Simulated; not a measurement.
# BHO2: properties at the relaxed cell, part 4 of 4

Aim: for BHO2, relax it again with other functionals.

DFT PBE+D3(BJ), scalar-relativistic, plane waves, PAW. Steps at another level of theory say so in their titles or inputs.

## Step 5: Relaxing with r2SCAN

File input.yaml:

```yaml
crystal:
  lattice:
    - [9.6263299728, 0.0, 0.0]
    - [0.0, 6.2549264975, 0.0]
    - [0.0, 0.0, 8.0480354844]
  atoms:
    - { symbol: B, position: [0.6704630751, 0.25, 0.5041816397] }
    - { symbol: B, position: [0.1704630751, 0.25, 0.9958183603] }
    - { symbol: B, position: [0.3295369249, 0.75, 0.4958183603] }
    - { symbol: B, position: [0.8295369249, 0.75, 0.0041816397] }
    - { symbol: B, position: [0.9181486134, 0.25, 0.5020305742] }
    - { symbol: B, position: [0.4181486134, 0.25, 0.9979694258] }
    - { symbol: B, position: [0.0818513866, 0.75, 0.4979694258] }
    - { symbol: B, position: [0.5818513866, 0.75, 0.0020305742] }
    - { symbol: B, position: [0.7929290497, 0.25, 0.2461584326] }
    - { symbol: B, position: [0.2929290497, 0.25, 0.2538415674] }
    - { symbol: B, position: [0.2070709503, 0.75, 0.7538415674] }
    - { symbol: B, position: [0.7070709503, 0.75, 0.7461584326] }
    - { symbol: H, position: [0.9622625083, 0.25, 0.9733962359] }
    - { symbol: H, position: [0.4622625083, 0.25, 0.5266037641] }
    - { symbol: H, position: [0.0377374917, 0.75, 0.0266037641] }
    - { symbol: H, position: [0.5377374917, 0.75, 0.4733962359] }
    - { symbol: H, position: [0.704433187, 0.25, 0.0217503919] }
    - { symbol: H, position: [0.204433187, 0.25, 0.4782496081] }
    - { symbol: H, position: [0.295566813, 0.75, 0.9782496081] }
    - { symbol: H, position: [0.795566813, 0.75, 0.5217503919] }
    - { symbol: H, position: [0.0412034729, 0.25, 0.7027699656] }
    - { symbol: H, position: [0.5412034729, 0.25, 0.7972300344] }
    - { symbol: H, position: [0.9587965271, 0.75, 0.2972300344] }
    - { symbol: H, position: [0.4587965271, 0.75, 0.2027699656] }
    - { symbol: O, position: [0.5492868349, 0.25, 0.5926816462] }
    - { symbol: O, position: [0.0492868349, 0.25, 0.9073183538] }
    - { symbol: O, position: [0.4507131651, 0.75, 0.4073183538] }
    - { symbol: O, position: [0.9507131651, 0.75, 0.0926816462] }
    - { symbol: O, position: [0.7947661467, 0.25, 0.5919807335] }
    - { symbol: O, position: [0.2947661467, 0.25, 0.9080192665] }
    - { symbol: O, position: [0.2052338533, 0.75, 0.4080192665] }
    - { symbol: O, position: [0.7052338533, 0.75, 0.0919807335] }
    - { symbol: O, position: [0.0447171983, 0.25, 0.5784452415] }
    - { symbol: O, position: [0.5447171983, 0.25, 0.9215547585] }
    - { symbol: O, position: [0.9552828017, 0.75, 0.4215547585] }
    - { symbol: O, position: [0.4552828017, 0.75, 0.0784452415] }
    - { symbol: O, position: [0.6692287547, 0.25, 0.3328915773] }
    - { symbol: O, position: [0.1692287547, 0.25, 0.1671084227] }
    - { symbol: O, position: [0.3307712453, 0.75, 0.6671084227] }
    - { symbol: O, position: [0.8307712453, 0.75, 0.8328915773] }
    - { symbol: O, position: [0.9168421595, 0.25, 0.3308989682] }
    - { symbol: O, position: [0.4168421595, 0.25, 0.1691010318] }
    - { symbol: O, position: [0.0831578405, 0.75, 0.6691010318] }
    - { symbol: O, position: [0.5831578405, 0.75, 0.8308989682] }
    - { symbol: O, position: [0.7973960418, 0.25, 0.076067869] }
    - { symbol: O, position: [0.2973960418, 0.25, 0.423932131] }
    - { symbol: O, position: [0.2026039582, 0.75, 0.923932131] }
    - { symbol: O, position: [0.7026039582, 0.75, 0.576067869] }
basis:
  ecutwfc: 500
kpoints:
  mp_grid: { grid: [4, 4, 4] }
hamiltonian:
  xc: r2scan
scf:
  occupations: { method: gaussian, width: 0.02 }
output:
  forces: true
  stress: true
  eigenvalues: true
relax:
  adjacent_minimum: "off"
  f_tol: 0.005
  max_steps: 50
  cell: { stress_tol: 0.05 }
```

Run with:

```bash
$ dft run input.yaml --threads 8 --pin off --max-ram 22528MiB --backend cpu --events-out ev --progress --plain --runs-dir out
```

The program printed:

```text
Warning: RAYON_NUM_THREADS=8 ignored (pool sized by the plan → 8); use --threads N
[... 2 set-up lines as earlier in the session ...]
Pseudopotential: B, paw, valence charge 3, recommended cutoff 500 eV (meta_gga), B.paw
Pseudopotential: H, paw, valence charge 1, recommended cutoff 500 eV (meta_gga), H.paw
Pseudopotential: O, paw, valence charge 6, recommended cutoff 500 eV (meta_gga), O.paw
Functional definition: r2SCAN
  parameter k0 = 0.174
  parameter k1 = 0.065
  parameter a1 = 4.9479
  exchange = r2scan_x(k0 = k0, k1 = k1, a1 = a1)
  correlation = r2scan_c
Crystal: 48 atoms, lattice volume = 484.588 Å³
Basis set: ecut = 500 eV, 12313 PW (Γ), exchange–correlation on 288×192×240 points (64 copies of the dense FFT grid, shifted against one another)
Bands: 144, of which v1, the nominal top of the filled ones, is band 96 counted from 1 (95 counted from 0)
[... 2 set-up lines as earlier in the session ...]
k-points: 27 of 64
[... 4 set-up lines as earlier in the session ...]
PAW frozen core: B, regenerated for the run's functional (the file was generated under x = pbe(κ = 0.804, μ = 0.2195149727645171), c = pbe(β = 0.06672455060314922))
PAW frozen core: O, regenerated for the run's functional (the file was generated under x = pbe(κ = 0.804, μ = 0.2195149727645171), c = pbe(β = 0.06672455060314922))
PAW one-centre angular grid: B, 302 points (default); XC on 160 Gauss nodes
PAW one-centre angular grid: H, 302 points (default); XC on 160 Gauss nodes
PAW one-centre angular grid: O, 302 points (default); XC on 160 Gauss nodes
[... 2 set-up lines as earlier in the session ...]
Functional: x = r2scan, c = r2scan; τ floored in thin density (d = 2e-4 eV/Å³)
SCF iter   1: F=—  HF=-15748.624442 eV  |F-HF|=—  |Δ(HF+E_count)|=         —  Δρ=8.52e-3  dr2=3.65e-1  dr2_τ=4.62e0  ethr=1.77e-3  ⟨swp⟩=6.3  Hψ=17733  notcnv=0  defer=368
preconditioner: auto → Resta (q_TF=auto, 2.338 Å⁻¹)  ε∞=2.5  [insulator: Δε(μ)=6.783 eV  Ē_g=19.011 eV  σ=0.020 eV  W_gap=1.00  n_scr=110 (ndim 8)  ℏωp=23.4 eV  f_vac=0.183  D(μ)=0.00/eV (n_scr^D=0)  ε∞_Penn≈2.5]
SCF iter   2: F=—  HF=-15749.373741 eV  |F-HF|=—  |Δ(HF+E_count)|=   7.49e-1  Δρ=4.96e-3  dr2=7.55e-2  dr2_τ=7.74e-3  ethr=1.90e-4  ⟨swp⟩=3.0  Hψ=7457  notcnv=0  defer=1080
SCF iter   3: F=—  HF=-15749.372412 eV  |F-HF|=—  |Δ(HF+E_count)|=   1.33e-3  Δρ=1.10e-3  dr2=4.17e-3  dr2_τ=1.24e-3  ethr=3.93e-5  ⟨swp⟩=2.5  Hψ=4999  notcnv=0  defer=1080
SCF iter   4: F=—  HF=-15749.372845 eV  |F-HF|=—  |Δ(HF+E_count)|=   4.32e-4  Δρ=3.21e-4  dr2=2.78e-4  dr2_τ=5.47e-5  ethr=2.17e-6  ⟨swp⟩=2.0  Hψ=5404  notcnv=0  defer=1080
SCF iter   5: F=—  HF=-15749.372962 eV  |F-HF|=—  |Δ(HF+E_count)|=   1.17e-4  Δρ=1.39e-4  dr2=6.45e-5  dr2_τ=9.93e-6  ethr=1.45e-7  ⟨swp⟩=2.9  Hψ=5542  notcnv=0  defer=1080
SCF iter   6: F=—  HF=-15749.372971 eV  |F-HF|=—  |Δ(HF+E_count)|=   8.60e-6  Δρ=3.19e-5  dr2=5.32e-6  dr2_τ=5.38e-7  ethr=3.36e-8  ⟨swp⟩=2.1  Hψ=5310  notcnv=0  defer=1080
SCF iter   7: F=—  HF=-15749.372974 eV  |F-HF|=—  |Δ(HF+E_count)|=   3.42e-6  Δρ=1.18e-5  dr2=5.41e-7  dr2_τ=4.92e-8  ethr=2.77e-9  ⟨swp⟩=2.1  Hψ=5403  notcnv=0  defer=1080
SCF iter   8: F=-15749.372974 eV  HF=-15749.372974 eV  |F-HF|=1.60e-8  |Δ(HF+E_count)|=   2.62e-7  Δρ=4.50e-6  dr2=7.22e-8  dr2_τ=8.98e-9  ethr=5.21e-11  ⟨swp⟩=16.5  Hψ=26460  notcnv=0
SCF 1 converged in 8 iterations: F = -15749.372974 eV  dr2 = 7.22e-8
relax step   1: F+E_penalty+E_count = -15749.37297420 eV  Δ(F+E_penalty+E_count) = +0.000e0 eV  max|allowed force component| = 4.211e-1 eV/Å  Δτ_max = 0.0000 Å  P = -2.551 GPa  Ω = 484.588 Å³  (8 SCF iters, dr2 threshold 1.00e-7 eV, accepted)
[... from here on, the SCF cycles and remarks between the steps are left out ...]
relax step   2: F+E_penalty+E_count = -15749.45501805 eV  Δ(F+E_penalty+E_count) = -8.204e-2 eV  max|allowed force component| = 2.008e-1 eV/Å  Δτ_max = 0.0188 Å  P = -0.909 GPa  Ω = 475.838 Å³  energy of the carried Pulay correction = +4.938e-3 eV  (6 SCF iters, dr2 threshold 4.80e-6 eV, accepted)
relax step   3: F+E_penalty+E_count = -15749.47876893 eV  Δ(F+E_penalty+E_count) = -2.375e-2 eV  max|allowed force component| = 5.535e-2 eV/Å  Δτ_max = 0.0243 Å  P = +0.167 GPa  Ω = 472.697 Å³  energy of the carried Pulay correction = +6.732e-3 eV  (5 SCF iters, dr2 threshold 4.50e-6 eV, accepted)
relax step   4: F+E_penalty+E_count = -15749.48051751 eV  Δ(F+E_penalty+E_count) = -1.749e-3 eV  max|allowed force component| = 2.191e-2 eV/Å  Δτ_max = 0.0093 Å  P = +0.123 GPa  Ω = 474.630 Å³  energy of the carried Pulay correction = +5.627e-3 eV  (6 SCF iters, dr2 threshold 1.92e-7 eV, accepted)
relax step   5: F+E_penalty+E_count = -15749.48162537 eV  Δ(F+E_penalty+E_count) = -1.108e-3 eV  max|allowed force component| = 3.165e-2 eV/Å  Δτ_max = 0.0084 Å  P = +0.022 GPa  Ω = 473.808 Å³  energy of the carried Pulay correction = +6.096e-3 eV  (6 SCF iters, dr2 threshold 1.06e-7 eV, accepted)
relax step   6: F+E_penalty+E_count = -15749.48131089 eV  Δ(F+E_penalty+E_count) = +3.145e-4 eV  max|allowed force component| = 1.091e-2 eV/Å  Δτ_max = 0.0064 Å  P = +0.000 GPa  Ω = 475.070 Å³  energy of the carried Pulay correction = +5.375e-3 eV  (6 SCF iters, dr2 threshold 6.26e-8 eV, accepted)
relax step   7: F+E_penalty+E_count = -15749.48139997 eV  Δ(F+E_penalty+E_count) = -8.908e-5 eV  max|allowed force component| = 1.111e-2 eV/Å  Δτ_max = 0.0031 Å  P = +0.001 GPa  Ω = 475.050 Å³  energy of the carried Pulay correction = +5.386e-3 eV  (7 SCF iters, dr2 threshold 7.43e-9 eV, accepted)
relax step   8: F+E_penalty+E_count = -15749.48135452 eV  Δ(F+E_penalty+E_count) = +4.545e-5 eV  max|allowed force component| = 1.656e-3 eV/Å  Δτ_max = 0.0006 Å  P = -0.000 GPa  Ω = 475.173 Å³  energy of the carried Pulay correction = +5.317e-3 eV  (5 SCF iters, dr2 threshold 7.72e-9 eV, accepted)
relax step   9: F+E_penalty+E_count = -15749.47582900 eV  Δ(F+E_penalty+E_count) = +5.526e-3 eV  max|allowed force component| = 1.942e-3 eV/Å  Δτ_max = 0.0000 Å  P = +0.008 GPa  Ω = 475.173 Å³  stress off target by 1.03e-2 GPa  SCF on the basis re-selected at this cell (its energy is not comparable with the rows above)  (5 SCF iters)
basis re-selected at this cell: Δ(F+E_penalty+E_count) = +5.526e-3 eV, ΔP = +0.008 GPa vs the last step (what re-selecting the basis moved, of the pressure what is left beyond the Pulay correction that the steps carried, after the strain that the cell walked since its last selection, with what the two solves' SCF thresholds leave and, on support functions, any second-order correction that the steps lacked; it is no measure of the basis error at this ecutwfc). The dense FFT grid was sized anew with the basis: this SCF ran on 72×45×60 points, the steps before it on 72×48×60, so part of this shift can come from that change (see relax.cell in the input reference). This SCF's stress stands 1.03e-2 GPa from its target on what of the cell is left free (relax.cell.stress_tol is 5.00e-2 GPa) and its largest allowed force component is 1.94e-3 eV/Å (relax.f_tol is 5.00e-3 eV/Å): within both
SCF converged after 5 iterations
Free energy (F): -15749.475829 eV
Harris-Foulkes:  -15749.475829 eV  (|F-HF|=1.82e-12)
Internal energy: -15749.475829 eV  (E = F + TS)
E sigma→0 (E₀):  -15749.475829 eV
Fermi energy:    2.920452 eV
--- Per-component energies (eV) ---
  E_band       = -1500.940141
  E_kinetic    = 5013.973760
  E_local      = -13503.617662  (includes V_loc(G=0)·N_el)
  E_nonlocal   = 1305.500049
  E_hartree    = 4805.087645
  E_xc         = -2228.361616
  E_vxc        = -3176.086254  (∫ρ·V_xc dr)
  E_paw        = -4830.452733  (= ΣΔE_a)
  E_vpaw       = -958.840690  (= ΣTr[D̂ρ^β])
  E_aug_tail   = 0.020523  (compensation charges beyond the density's cutoff)
  E_vtau       = 207.934987  (kinetic-family band-sum trace: ∫τ·v_τ [+ j·A + Jᵃ·Aᵃ] dr)
  E_ewald      = -6310.637908
  E_core_change = -0.987887  (= ΣΔE_core)
  E_smearing   = -0.000000  (= −TS)
  E_closure    = -0.000000  (closes the sum)
  Σ components = -15749.475829   (vs F -15749.475829, Δ=0.00e0)
--- Forces (eV/Å), atoms counted from 1 ---
  atom   1  B      0.00132491     0.00000000     0.00089117
  atom   2  B      0.00132491     0.00000000    -0.00089117
  atom   3  B     -0.00132491     0.00000000    -0.00089117
  atom   4  B     -0.00132491     0.00000000     0.00089117
  atom   5  B      0.00080322     0.00000000    -0.00108995
  atom   6  B      0.00080322     0.00000000     0.00108995
  atom   7  B     -0.00080322     0.00000000     0.00108995
  atom   8  B     -0.00080322     0.00000000    -0.00108995
  atom   9  B      0.00019023     0.00000000     0.00074198
  atom  10  B      0.00019023     0.00000000    -0.00074198
  atom  11  B     -0.00019023     0.00000000    -0.00074198
  atom  12  B     -0.00019023     0.00000000     0.00074198
  atom  13  H      0.00024202     0.00000000     0.00016280
  atom  14  H      0.00024202     0.00000000    -0.00016280
  atom  15  H     -0.00024202     0.00000000    -0.00016280
  atom  16  H     -0.00024202     0.00000000     0.00016280
  atom  17  H     -0.00174193     0.00000000    -0.00114665
  atom  18  H     -0.00174193     0.00000000     0.00114665
  atom  19  H      0.00174193     0.00000000     0.00114665
  atom  20  H      0.00174193     0.00000000    -0.00114665
  atom  21  H      0.00052785     0.00000000    -0.00075333
  atom  22  H      0.00052785     0.00000000     0.00075333
  atom  23  H     -0.00052785     0.00000000     0.00075333
  atom  24  H     -0.00052785     0.00000000    -0.00075333
  atom  25  O     -0.00055867    -0.00000000    -0.00015764
  atom  26  O     -0.00055867    -0.00000000     0.00015764
  atom  27  O      0.00055867     0.00000000     0.00015764
  atom  28  O      0.00055867     0.00000000    -0.00015764
  atom  29  O     -0.00163503     0.00000000     0.00068773
  atom  30  O     -0.00163503     0.00000000    -0.00068773
  atom  31  O      0.00163503     0.00000000    -0.00068773
  atom  32  O      0.00163503     0.00000000     0.00068773
  atom  33  O     -0.00021758     0.00000000     0.00069381
  atom  34  O     -0.00021758     0.00000000    -0.00069381
  atom  35  O      0.00021758     0.00000000    -0.00069381
  atom  36  O      0.00021758     0.00000000     0.00069381
  atom  37  O     -0.00057313     0.00000000     0.00005334
  atom  38  O     -0.00057313     0.00000000    -0.00005334
  atom  39  O      0.00057313     0.00000000    -0.00005334
  atom  40  O      0.00057313     0.00000000     0.00005334
  atom  41  O      0.00011660     0.00000000    -0.00106577
  atom  42  O      0.00011660     0.00000000     0.00106577
  atom  43  O     -0.00011660     0.00000000     0.00106577
  atom  44  O     -0.00011660     0.00000000    -0.00106577
  atom  45  O      0.00194193     0.00000000     0.00074669
  atom  46  O      0.00194193     0.00000000    -0.00074669
  atom  47  O     -0.00194193     0.00000000    -0.00074669
  atom  48  O     -0.00194193     0.00000000     0.00074669
  max |Σ_I F_I| component: 4.34e-19 eV/Å
--- Stress (GPa, compression-positive) ---
        0.006495       0.000000       0.000000
        0.000000       0.006096       0.000000
        0.000000       0.000000       0.010347
  P = ⅓ Tr σ = 0.0076 GPa (0.076 kbar)
--- Band table (eV; the first three rows and the last of 27) ---
  k-point 0: bands = ["-21.2985", "-21.1515", "-21.0966", "-21.0699", "-20.3001", "-20.1792", "-20.1656", "-20.0599", "-20.0445", "-19.9656", "-19.9197", "-19.8474", "-19.7667", "-19.7128", "-19.2441", "-19.2356", "-19.1935", "-19.1807", "-19.1590", "-19.1569", "-19.1315", "-19.0799", "-19.0287", "-18.9944", "-8.4458", "-8.4000", "-8.3940", "-8.3251", "-8.1507", "-8.0778", "-8.0771", "-8.0419", "-7.2775", "-7.2377", "-7.1388", "-7.1350", "-6.9773", "-6.9159", "-6.6426", "-6.5901", "-5.9553", "-5.9051", "-5.7830", "-5.7353", "-5.1747", "-5.1478", "-5.1098", "-5.0672", "-5.0314", "-4.6503", "-4.6489", "-4.6089", "-4.4587", "-4.4067", "-4.3758", "-3.9719", "-3.4018", "-3.3610", "-3.2878", "-3.2319", "-3.2256", "-3.1813", "-3.0368", "-2.9914", "-2.5453", "-2.5313", "-2.2038", "-2.1993", "-2.1249", "-2.1133", "-2.0992", "-2.0824", "-2.0391", "-2.0150", "-1.8677", "-1.8445", "-1.5150", "-1.5107", "-1.4203", "-1.4032", "-1.3640", "-1.3484", "-1.3453", "-1.1316", "-1.1294", "-1.1212", "-1.0575", "-1.0301", "-0.8816", "-0.8711", "-0.8237", "-0.6691", "-0.6476", "-0.6203", "-0.5287", "-0.5218", "6.3625", "7.8893", "7.9415", "7.9442", "8.2014", "8.2162", "8.2328", "8.3693", "8.5468", "8.6216", "8.6684", "8.7159", "9.2070", "9.5134", "9.8351", "10.0297", "10.1854", "10.2697", "10.3748", "10.5350", "10.8444", "11.1288", "11.4811", "11.9003", "11.9905", "12.2424", "12.3175", "12.3406", "12.4917", "12.6559", "12.6576", "12.7530", "12.7587", "12.8077", "12.9707", "13.0834", "13.1921", "13.4603", "13.5618", "13.7219", "13.8280", "13.9619", "14.0066", "14.2205", "14.5317", "14.8409", "15.0179", "15.0727"]
[... 3 lines left out ...]
--- Relaxed structure (8 steps of the walk, 8 accepted, 1 SCFs on fresh bases) ---
  F+E_penalty+E_count = -15749.47582900 eV   max|allowed force component| = 1.942e-3 eV/Å   (the final SCF, on the basis selected at the relaxed cell)
  cell:  # Å, volume = 475.1726 Å³
    - [9.69011701399304, 0.0, 0.0]
    - [0.0, 6.10546895141257, 0.0]
    - [0.0, 0.0, 8.031624077554422]
  atoms:
    - { symbol: B, position: [0.6733008584395571, 0.25, 0.5030570214230811] }
    - { symbol: B, position: [0.17330085843955711, 0.25, 0.9969429785769189] }
    - { symbol: B, position: [0.32669914156044283, 0.7499999999999999, 0.49694297857691866] }
    - { symbol: B, position: [0.8266991415604428, 0.7499999999999999, 0.0030570214230812814] }
    - { symbol: B, position: [0.9184904921127646, 0.25, 0.5000338501277561] }
    - { symbol: B, position: [0.4184904921127647, 0.25, 0.9999661498722439] }
    - { symbol: B, position: [0.08150950788723538, 0.7499999999999999, 0.49996614987224386] }
    - { symbol: B, position: [0.5815095078872353, 0.7499999999999999, 3.385012775601916e-5] }
    - { symbol: B, position: [0.7940810266221905, 0.25, 0.24523927080432092] }
    - { symbol: B, position: [0.2940810266221904, 0.25, 0.2547607291956791] }
    - { symbol: B, position: [0.20591897337780962, 0.7499999999999999, 0.754760729195679] }
    - { symbol: B, position: [0.7059189733778095, 0.7499999999999999, 0.7452392708043211] }
    - { symbol: H, position: [0.9686646313949179, 0.25, 0.9741047032395473] }
    - { symbol: H, position: [0.4686646313949178, 0.25, 0.5258952967604527] }
    - { symbol: H, position: [0.03133536860508219, 0.7499999999999999, 0.025895296760452723] }
    - { symbol: H, position: [0.5313353686050822, 0.7499999999999999, 0.47410470323954723] }
    - { symbol: H, position: [0.7062598186539794, 0.25, 0.023431121870939136] }
    - { symbol: H, position: [0.20625981865397938, 0.25, 0.47656887812906096] }
    - { symbol: H, position: [0.2937401813460206, 0.7499999999999999, 0.9765688781290609] }
    - { symbol: H, position: [0.7937401813460206, 0.7499999999999999, 0.5234311218709392] }
    - { symbol: H, position: [0.04087423405914891, 0.25, 0.6988699137867711] }
    - { symbol: H, position: [0.5408742340591489, 0.25, 0.801130086213229] }
    - { symbol: H, position: [0.959125765940851, 0.7499999999999999, 0.3011300862132292] }
    - { symbol: H, position: [0.45912576594085125, 0.7499999999999999, 0.19886991378677082] }
    - { symbol: O, position: [0.5537197930698221, 0.25, 0.5915180011470608] }
    - { symbol: O, position: [0.05371979306982202, 0.25, 0.9084819988529393] }
    - { symbol: O, position: [0.4462802069301779, 0.7499999999999999, 0.40848199885293934] }
    - { symbol: O, position: [0.946280206930178, 0.7499999999999999, 0.09151800114706068] }
    - { symbol: O, position: [0.7966020380023612, 0.25, 0.5895043672186403] }
    - { symbol: O, position: [0.2966020380023611, 0.25, 0.9104956327813599] }
    - { symbol: O, position: [0.2033979619976388, 0.7499999999999999, 0.4104956327813598] }
    - { symbol: O, position: [0.7033979619976387, 0.7499999999999999, 0.08950436721864018] }
    - { symbol: O, position: [0.043636811155402376, 0.25, 0.5760915134586178] }
    - { symbol: O, position: [0.5436368111554023, 0.25, 0.9239084865413824] }
    - { symbol: O, position: [0.9563631888445975, 0.7499999999999999, 0.4239084865413824] }
    - { symbol: O, position: [0.4563631888445977, 0.7499999999999999, 0.07609151345861763] }
    - { symbol: O, position: [0.672177549906675, 0.25, 0.33234592107507954] }
    - { symbol: O, position: [0.17217754990667491, 0.25, 0.16765407892492046] }
    - { symbol: O, position: [0.3278224500933251, 0.7499999999999999, 0.6676540789249206] }
    - { symbol: O, position: [0.827822450093325, 0.7499999999999999, 0.8323459210750795] }
    - { symbol: O, position: [0.9165920538805125, 0.25, 0.32949666865835525] }
    - { symbol: O, position: [0.4165920538805123, 0.25, 0.17050333134164475] }
    - { symbol: O, position: [0.0834079461194876, 0.7499999999999999, 0.6705033313416447] }
    - { symbol: O, position: [0.5834079461194875, 0.7499999999999999, 0.8294966686583554] }
    - { symbol: O, position: [0.7978416491886721, 0.25, 0.07582334651802655] }
    - { symbol: O, position: [0.29784164918867223, 0.25, 0.4241766534819735] }
    - { symbol: O, position: [0.20215835081132782, 0.7499999999999999, 0.9241766534819736] }
    - { symbol: O, position: [0.7021583508113278, 0.7499999999999999, 0.5758233465180264] }
```

Run time: 10 min. Hardware: 8 threads of Intel Xeon at 2.50GHz (Skylake/Cascade Lake), shared host; peak memory 5.4 GiB.

Step by step:

```csv
step,E - E(step 1) (eV/cell),largest force component (eV/Å),pressure (GPa),volume (Å³)
1,0.0000,0.4211,-2.55,484.59
2,-0.0820,0.2008,-0.91,475.84
3,-0.1058,0.0554,0.17,472.70
4,-0.1075,0.0219,0.12,474.63
5,-0.1087,0.0317,0.02,473.81
6,-0.1083,0.0109,0.00,475.07
7,-0.1084,0.0111,0.00,475.05
8,-0.1084,0.0017,0.00,475.17
9,-0.1029,0.0019,0.01,475.17
```

Step 1 is the start. Step 9 repeats the geometry before it on a plane-wave basis chosen anew for that cell, so its energy need not be comparable with the rows above.

|  | before | after | change |
| --- | --- | --- | --- |
| a (Å) | 9.626 | 9.690 | +0.7 % |
| b (Å) | 6.255 | 6.105 | -2.4 % |
| c (Å) | 8.048 | 8.032 | -0.2 % |
| volume (Å³/atom) | 10.10 | 9.90 | -1.9 % |
| shortest distance (Å) | 0.992 | 0.978 | -1.4 % |
| space group (0.01 Å) | Pnma | Pnma | same |

The run keeps the 8 symmetry operations of the start, so it could not have lowered the symmetry.

## Step 6: One structure, several functionals

Lengths are those of the vectors of the cell that was run.

| functional | a (Å) | b (Å) | c (Å) | volume (Å³/atom) | against the listed cell | gap on the mesh (eV) |
| --- | --- | --- | --- | --- | --- | --- |
| PBE+D3(BJ) | 9.626 | 6.255 | 8.048 | 10.10 | +6.8 % | 6.20 |
| PBEsol | 9.491 | 6.564 | 8.000 | 10.38 | +9.9 % | 5.98 |
| PBE | 9.654 | 7.259 | 8.197 | 11.97 | +26.6 % | 5.94 |
| LDA | 9.372 | 5.808 | 7.770 | 8.81 | -6.8 % | 6.07 |
| r2SCAN | 9.690 | 6.105 | 8.032 | 9.90 | +4.8 % | 6.88 |

## Step 7: Reading

The summary covers parts 1 to 4.

The volumes rise in the order LDA, r2SCAN, PBE+D3(BJ), PBEsol, PBE, over 35.8 %.
